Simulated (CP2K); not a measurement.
# HfTeS (P3m1) in CP2K: a series of runs

The runs below take HfTeS through band structure, with PBEsol, LDA.

Program: CP2K 2026.2. These are calculated values, not measurements. Logs are shortened: lines on timing, memory, paths and dates and some standing lists are left out, and cuts for length are marked.

## Step 1: Starting point

It takes space group P3m1 (No. 156, trigonal). The conventional cell has a = 3.815 Å, b = 3.815 Å, c = 6.606 Å, α = 90.00°, β = 90.00°, γ = 120.00°. Hf (site symmetry 3m) is surrounded by 3 S at 2.54 Å and 3 Te at 2.89 Å. Te (site symmetry 3m) has 3 Hf at 2.89 Å as nearest neighbours. S (site symmetry 3m) has 3 Hf at 2.54 Å as nearest neighbours.

The cell comes from a database or a generator and needn't be the stable form of this composition.

## Step 2: Band structure, PBEsol

The input, hftes_bands.inp:

```
&GLOBAL
  PROJECT hftes_bands
  RUN_TYPE ENERGY_FORCE
  PRINT_LEVEL LOW
&END GLOBAL
&FORCE_EVAL
  METHOD QS
  STRESS_TENSOR ANALYTICAL
  &DFT
    BASIS_SET_FILE_NAME BASIS_MOLOPT_UZH
    POTENTIAL_FILE_NAME POTENTIAL_UZH
    &MGRID
      CUTOFF 450
      REL_CUTOFF 60
      NGRIDS 4
    &END MGRID
    &QS
      METHOD GPW
      EPS_DEFAULT 1.0E-10
    &END QS
    &KPOINTS
      SCHEME MONKHORST-PACK 8 8 4
      GAMMA_CENTERED T
      SYMMETRY T
      SYMMETRY_BACKEND SPGLIB
    &END KPOINTS
    &SCF
      SCF_GUESS ATOMIC
      EPS_SCF 1.0E-6
      MAX_SCF 100
      ADDED_MOS 15
      CHOLESKY OFF
      EPS_EIGVAL 1.0E-7
      &DIAGONALIZATION ON
        ALGORITHM STANDARD
      &END DIAGONALIZATION
      &MIXING ON
        METHOD BROYDEN_MIXING
        ALPHA 0.4
        BETA 1.5
        NBUFFER 8
      &END MIXING
      &SMEAR ON
        METHOD FERMI_DIRAC
        ELECTRONIC_TEMPERATURE 300.56
      &END SMEAR
    &END SCF
    &XC
      &XC_FUNCTIONAL
        &GGA_X_PBE_SOL
        &END GGA_X_PBE_SOL
        &GGA_C_PBE_SOL
        &END GGA_C_PBE_SOL
      &END XC_FUNCTIONAL
    &END XC
    &PRINT
      &KPOINTS ON
      &END KPOINTS
      &MULLIKEN ON
      &END MULLIKEN
      &MO ON
        ENERGIES T
        OCCUPATION_NUMBERS T
        &EACH
          QS_SCF 0
        &END EACH
        ADD_LAST NUMERIC
      &END MO
      &BAND_STRUCTURE
        FILE_NAME bands.bs
        ADDED_MOS 6
        &KPOINT_SET
          UNITS B_VECTOR
          NPOINTS 6
          SPECIAL_POINT GAMMA 0.00000000 0.00000000 0.00000000
          SPECIAL_POINT M 0.50000000 0.00000000 0.00000000
          SPECIAL_POINT K 0.33333333 0.33333333 0.00000000
          SPECIAL_POINT GAMMA 0.00000000 0.00000000 0.00000000
          SPECIAL_POINT A 0.00000000 0.00000000 0.50000000
          SPECIAL_POINT L 0.50000000 0.00000000 0.50000000
          SPECIAL_POINT H 0.33333333 0.33333333 0.50000000
          SPECIAL_POINT A 0.00000000 0.00000000 0.50000000
        &END KPOINT_SET
        &KPOINT_SET
          UNITS B_VECTOR
          NPOINTS 6
          SPECIAL_POINT L 0.50000000 0.00000000 0.50000000
          SPECIAL_POINT M 0.50000000 0.00000000 0.00000000
        &END KPOINT_SET
        &KPOINT_SET
          UNITS B_VECTOR
          NPOINTS 6
          SPECIAL_POINT K 0.33333333 0.33333333 0.00000000
          SPECIAL_POINT H 0.33333333 0.33333333 0.50000000
        &END KPOINT_SET
      &END BAND_STRUCTURE
    &END PRINT
  &END DFT
  &SUBSYS
    &CELL
      A 3.8153823525 0.0000000000 0.0000000000
      B -1.9076911762 3.3042180424 0.0000000000
      C 0.0000000000 0.0000000000 6.6061161862
      PERIODIC XYZ
    &END CELL
    &COORD
      SCALED
      Hf  0.3333333333 0.6666666667 0.0298615300
      Te  0.0000000000 0.0000000000 0.7474252100
      S   0.6666666667 0.3333333333 0.2227142600
    &END COORD
    &KIND Hf
      BASIS_SET TZVP-MOLOPT-PBE-GTH-q12
      POTENTIAL GTH-PBE-q12
    &END KIND
    &KIND Te
      BASIS_SET TZVP-MOLOPT-PBE-GTH-q6
      POTENTIAL GTH-PBE-q6
    &END KIND
    &KIND S
      BASIS_SET TZVP-MOLOPT-PBE-GTH-q6
      POTENTIAL GTH-PBE-q6
    &END KIND
    &PRINT
      &ATOMIC_COORDINATES ON
      &END ATOMIC_COORDINATES
      &CELL ON
      &END CELL
    &END PRINT
  &END SUBSYS
  &PRINT
    &FORCES ON
    &END FORCES
    &STRESS_TENSOR ON
    &END STRESS_TENSOR
  &END PRINT
&END FORCE_EVAL
```

Potentials or basis: POTENTIAL_UZH Hf GTH-PBE-q12, Te GTH-PBE-q6, S GTH-PBE-q6; TZVP-MOLOPT-PBE-GTH basis.

Started as:

```console
$ OMP_NUM_THREADS=1 cp2k.psmp -i hftes_bands.inp -o hftes_bands.out
```

hftes_bands.out:

```text

 CP2K| version string:                                       CP2K version 2026.2
 CP2K| Input file name                                           hftes_bands.inp

 GLOBAL| Force Environment number                                              1
 GLOBAL| Basis set file name                                    BASIS_MOLOPT_UZH
 GLOBAL| Potential file name                                       POTENTIAL_UZH
 GLOBAL| MM Potential file name                                     MM_POTENTIAL
 GLOBAL| Coordinate file name                                      __STD_INPUT__
 GLOBAL| Method name                                                        CP2K
 GLOBAL| Project name                                                hftes_bands
 GLOBAL| Run type                                                   ENERGY_FORCE
 GLOBAL| FFT library                                                       FFTW3
 GLOBAL| Diagonalization library                                       ScaLAPACK
 GLOBAL| Cholesky decomposition library                                ScaLAPACK
 GLOBAL| DGEMM library                                                      BLAS
 GLOBAL| Direct generalized diagonalization requested                          F
 GLOBAL| Matrix multiplication library                                 ScaLAPACK
 GLOBAL| Global print level                                                  LOW
 GLOBAL| Total number of message passing processes                             1
 GLOBAL| Number of threads for this process                                    1
 GLOBAL| CPU model name           Intel(R) Xeon(R) Platinum 8259CL CPU @ 2.50GHz

 CELL| Volume [angstrom^3]:                                            83.282350
 CELL| Vector a [angstrom]:       3.815     0.000     0.000   |a| =     3.815382
 CELL| Vector b [angstrom]:      -1.908     3.304     0.000   |b| =     3.815382
 CELL| Vector c [angstrom]:       0.000     0.000     6.606   |c| =     6.606116
 CELL| Angle (b,c), alpha [degree]:                                    90.000000
 CELL| Angle (a,c), beta  [degree]:                                    90.000000
 CELL| Angle (a,b), gamma [degree]:                                   120.000000
 CELL| Numerically orthorhombic:                                              NO
 CELL| Periodicity                                                           XYZ

 CELL_REF| Volume [angstrom^3]:                                        83.282350
 CELL_REF| Vector a [angstrom     3.815     0.000     0.000   |a| =     3.815382
 CELL_REF| Vector b [angstrom    -1.908     3.304     0.000   |b| =     3.815382
 CELL_REF| Vector c [angstrom     0.000     0.000     6.606   |c| =     6.606116
 CELL_REF| Angle (b,c), alpha [degree]:                                90.000000
 CELL_REF| Angle (a,c), beta  [degree]:                                90.000000
 CELL_REF| Angle (a,b), gamma [degree]:                               120.000000
 CELL_REF| Numerically orthorhombic:                                          NO
 CELL_REF| Periodicity                                                       XYZ
[... 9 lines left out ...]
 TOTAL NUMBERS AND MAXIMUM NUMBERS

  Total number of            - Atomic kinds:                                   3
                             - Atoms:                                          3
                             - Shell sets:                                     3
                             - Shells:                                        25
                             - Primitive Cartesian functions:                 13
                             - Cartesian basis functions:                     77
                             - Spherical basis functions:                     69

  Maximum angular momentum of- Orbital basis functions:                        3
                             - Local part of the GTH pseudopotential:          2
                             - Non-local part of the GTH pseudopotential:      4

 MODULE QUICKSTEP: ATOMIC COORDINATES IN ANGSTROM

   Atom Kind Element         X             Y             Z       Z(eff)     Mass
      1    1 Hf   72     -0.000000      2.202812      0.197269  12.0000 178.4900
      2    2 Te   52      0.000000      0.000000      4.937578   6.0000 127.6000
      3    3 S    16      1.907691      1.101406      1.471276   6.0000  32.0650

 SCF PARAMETERS         Density guess:                                    ATOMIC
                        --------------------------------------------------------
                        max_scf:                                             100
                        max_scf_history:                                       0
                        max_diis:                                              4
[... 5 lines left out ...]
                        --------------------------------------------------------
                        level_shift [a.u.]:                             0.000000
                        added MOs                                        15    0
                        --------------------------------------------------------
[... 71 lines left out ...]
  Step     Update method      Time    Convergence         Total energy    Change
  ------------------------------------------------------------------------------
     1 NoMix/Diag. 0.40E+00    2.1     1.88063765       -67.9032735895 -6.79E+01
     2 Broy./Diag. 0.40E+00    2.3     0.05325782       -67.8692099077  3.41E-02
     3 Broy./Diag. 0.40E+00    2.3     0.10211334       -67.7734000937  9.58E-02
     4 Broy./Diag. 0.40E+00    2.3     0.03024132       -67.7291284564  4.43E-02
     5 Broy./Diag. 0.40E+00    2.3     0.01081009       -67.6789529226  5.02E-02
     6 Broy./Diag. 0.40E+00    2.3     0.00544044       -67.6622221750  1.67E-02
     7 Broy./Diag. 0.40E+00    2.3     0.00648120       -67.6640805666 -1.86E-03
     8 Broy./Diag. 0.40E+00    2.3     0.00109249       -67.6736893686 -9.61E-03
     9 Broy./Diag. 0.40E+00    2.3     0.00056049       -67.6778008501 -4.11E-03
    10 Broy./Diag. 0.40E+00    2.3     0.00028354       -67.6798916971 -2.09E-03
    11 Broy./Diag. 0.40E+00    2.3     0.00006997       -67.6802763756 -3.85E-04
    12 Broy./Diag. 0.40E+00    2.3     0.00015523       -67.6798715250  4.05E-04
    13 Broy./Diag. 0.40E+00    2.3     0.00000824       -67.6797828032  8.87E-05
    14 Broy./Diag. 0.40E+00    2.3     0.00000662       -67.6797551657  2.76E-05
    15 Broy./Diag. 0.40E+00    2.3     0.00000495       -67.6797559766 -8.11E-07
    16 Broy./Diag. 0.40E+00    2.3     0.00000163       -67.6797531929  2.78E-06
    17 Broy./Diag. 0.40E+00    2.3     0.00000126       -67.6797485264  4.67E-06
    18 Broy./Diag. 0.40E+00    2.3     0.00000028       -67.6797482146  3.12E-07

  *** SCF run converged in    18 steps ***

  Electronic density on regular grids:        -24.0000000005       -0.0000000005
  Core density on regular grids:               23.9999999962       -0.0000000038
  Total charge density on r-space grids:       -0.0000000043
  Total charge density g-space grids:          -0.0000000043

  Overlap energy of the core charge distribution:               0.00000000075000
  Self energy of the core charge distribution:               -114.23797505989205
  Core Hamiltonian energy:                                     24.09420422887893
  Hartree energy:                                              32.47434545405715
  Exchange-correlation energy:                                -10.01021966893916
  Electronic entropic energy:                                  -0.00010316945985
  Fermi energy:                                                 0.20458059106065

  Total energy:                                               -67.67974821455064
  Total energy (extrapolated to T->0):                        -67.67969662982071

 MO| EIGENVALUES AND OCCUPATION NUMBERS FOR K POINT 1
 MO|
 MO|  Index      Eigenvalue [a.u.]        Eigenvalue [eV]             Occupation
 MO|      1              -2.078208             -56.550902               2.000000
 MO|      2              -0.960850             -26.146054               2.000000
 MO|      3              -0.959634             -26.112964               2.000000
 MO|      4              -0.957685             -26.059925               2.000000
 MO|      5              -0.273614              -7.445407               2.000000
 MO|      6              -0.181457              -4.937687               2.000000
[... 461 lines left out ...]
 MO|     26               0.675719              18.387259               0.000000
 MO|     27               0.721781              19.640652               0.000000
 MO| Sum:                                                              24.000000
 MO| E(Fermi):            0.204581 a.u.          5.566921 eV
 MO| Band gap:            0.079721 a.u.          2.169321 eV

 [... the levels of further k-points ...]

 !-----------------------------------------------------------------------------!
                     Mulliken Population Analysis

 #  Atom  Element  Kind  Atomic population                           Net charge
       1     Hf       1         11.669474                              0.330526
       2     Te       2          5.887348                              0.112652
       3     S        3          6.443178                             -0.443178
 # Total charge                             24.000000                  0.000000

 !-----------------------------------------------------------------------------!

 KPOINTS| Band Structure Calculation
 KPOINTS| Number of k-point sets                                               3
 KPOINTS| Number of added MOs/bands                                            6
 KPOINTS| Number of k-points in set    1                                      43
 KPOINTS| In units of b-vector [2pi/Bohr]
 KPOINTS| Special point     1       GAMMA     0.000000     0.000000     0.000000
 KPOINTS| Special point     2           M     0.500000     0.000000     0.000000
 KPOINTS| Special point     3           K     0.333333     0.333333     0.000000
 KPOINTS| Special point     4       GAMMA     0.000000     0.000000     0.000000
 KPOINTS| Special point     5           A     0.000000     0.000000     0.500000
 KPOINTS| Special point     6           L     0.500000     0.000000     0.500000
 KPOINTS| Special point     7           H     0.333333     0.333333     0.500000
 KPOINTS| Special point     8           A     0.000000     0.000000     0.500000
 KPOINTS| Number of k-points in set    2                                       7
 KPOINTS| In units of b-vector [2pi/Bohr]
 KPOINTS| Special point     1           L     0.500000     0.000000     0.500000
 KPOINTS| Special point     2           M     0.500000     0.000000     0.000000
 KPOINTS| Number of k-points in set    3                                       7
 KPOINTS| In units of b-vector [2pi/Bohr]
 KPOINTS| Special point     1           K     0.333333     0.333333     0.000000
 KPOINTS| Special point     2           H     0.333333     0.333333     0.500000

 ENERGY| Total FORCE_EVAL ( QS ) energy [hartree]            -67.679747355329212

 FORCES| Atomic forces [hartree/bohr]
 FORCES|   Atom     x               y               z               |f|
 FORCES|      1  8.29594551E-11 -2.85344893E-09  4.45686479E-03   4.45686479E-03
 FORCES|      2  7.44253569E-10  1.18375626E-09 -4.41826871E-03   4.41826871E-03
 FORCES|      3 -4.21696144E-10  1.43147823E-09 -1.05166182E-04   1.05166182E-04
 FORCES| Sum     4.05516880E-10 -2.38214448E-10 -6.65700988E-05
 FORCES| Total atomic force                                       6.65700988E-05

 STRESS| Analytical stress tensor [bar]
 STRESS|                        x                   y                   z
 STRESS|      x       -1.97103710688E+04   6.68223654635E-03  -3.81329445972E-03
 STRESS|      y        6.68223654635E-03  -1.97104125815E+04  -7.93724896723E-03
 STRESS|      z       -3.81329445972E-03  -7.93724896723E-03   6.66631690108E+02
 STRESS| 1/3 Trace                                            -1.29180506534E+04
 STRESS| Determinant                                           2.58986108891E+11

 STRESS| Eigenvectors and eigenvalues of the analytical stress tensor [bar]
 STRESS|                        1                   2                   3
 STRESS| Eigenvalues  -1.97104136306E+04  -1.97103700196E+04   6.66631690112E+02
 STRESS|      x          -0.155100575050      0.987898684896     -0.000000187137
 STRESS|      y           0.987898684896      0.155100575050     -0.000000389519
 STRESS|      z           0.000000355780      0.000000245287      1.000000000000
```

Wall time 49 s (1 thread of Intel Xeon Platinum 8259CL at 2.50GHz (Skylake/Cascade Lake), shared host); peak memory 0.42 GiB.

Results:

| Quantity | Value |
| --- | --- |
| Free energy | -1841.6596 eV |
| Pressure | -1.3 GPa |
| Largest force | 0.229 eV/Å |
| Band gap on the k mesh | none (metal or under the smearing width) |
| Mulliken charges | Hf +0.33; Te +0.11; S -0.44 e |

Forces on the atoms (eV/Å):
```
Hf   0.000  0.000  0.229
Te   0.000  0.000 -0.227
S    0.000  0.000 -0.005
```

Levels at the corners of the path, in eV from the Fermi level:
```csv
point,band 9,band 10,band 11,band 12,band 13,band 14,band 15,band 16
Γ,-3.89,-1.23,0.07,0.07,0.71,0.71,1.37,3.07
M,-3.69,-3.55,-2.55,-1.43,0.09,2.36,2.44,3.76
K,-4.11,-3.21,-2.88,-2.57,1.35,1.70,2.46,3.63
Γ,-3.89,-1.23,0.07,0.07,0.71,0.71,1.37,3.07
A,-3.88,-2.78,-0.02,-0.02,0.69,0.69,1.63,4.25
L,-3.73,-3.27,-1.95,-1.33,-0.03,2.33,2.45,3.61
H,-4.42,-3.20,-2.66,-2.47,1.35,1.64,1.87,4.03
A,-3.88,-2.78,-0.02,-0.02,0.69,0.69,1.63,4.25
L,-3.73,-3.27,-1.95,-1.33,-0.03,2.33,2.45,3.61
M,-3.69,-3.55,-2.55,-1.43,0.09,2.36,2.44,3.76
K,-4.11,-3.21,-2.88,-2.57,1.35,1.70,2.46,3.63
H,-4.42,-3.20,-2.66,-2.47,1.35,1.64,1.87,4.03
```

Caveat: Mulliken charges move with the basis; the potentials were made for another functional, which shifts forces and pressure; spin-orbit coupling is left out, which moves the levels of the heavy elements; this functional lacks dispersion, which binds the layers, so the pressure and a relaxed spacing across them are unreliable; the basis of atomic orbitals isn't converged, which shifts pressures, moduli and gaps.

(Continued in part 2 of 2.)
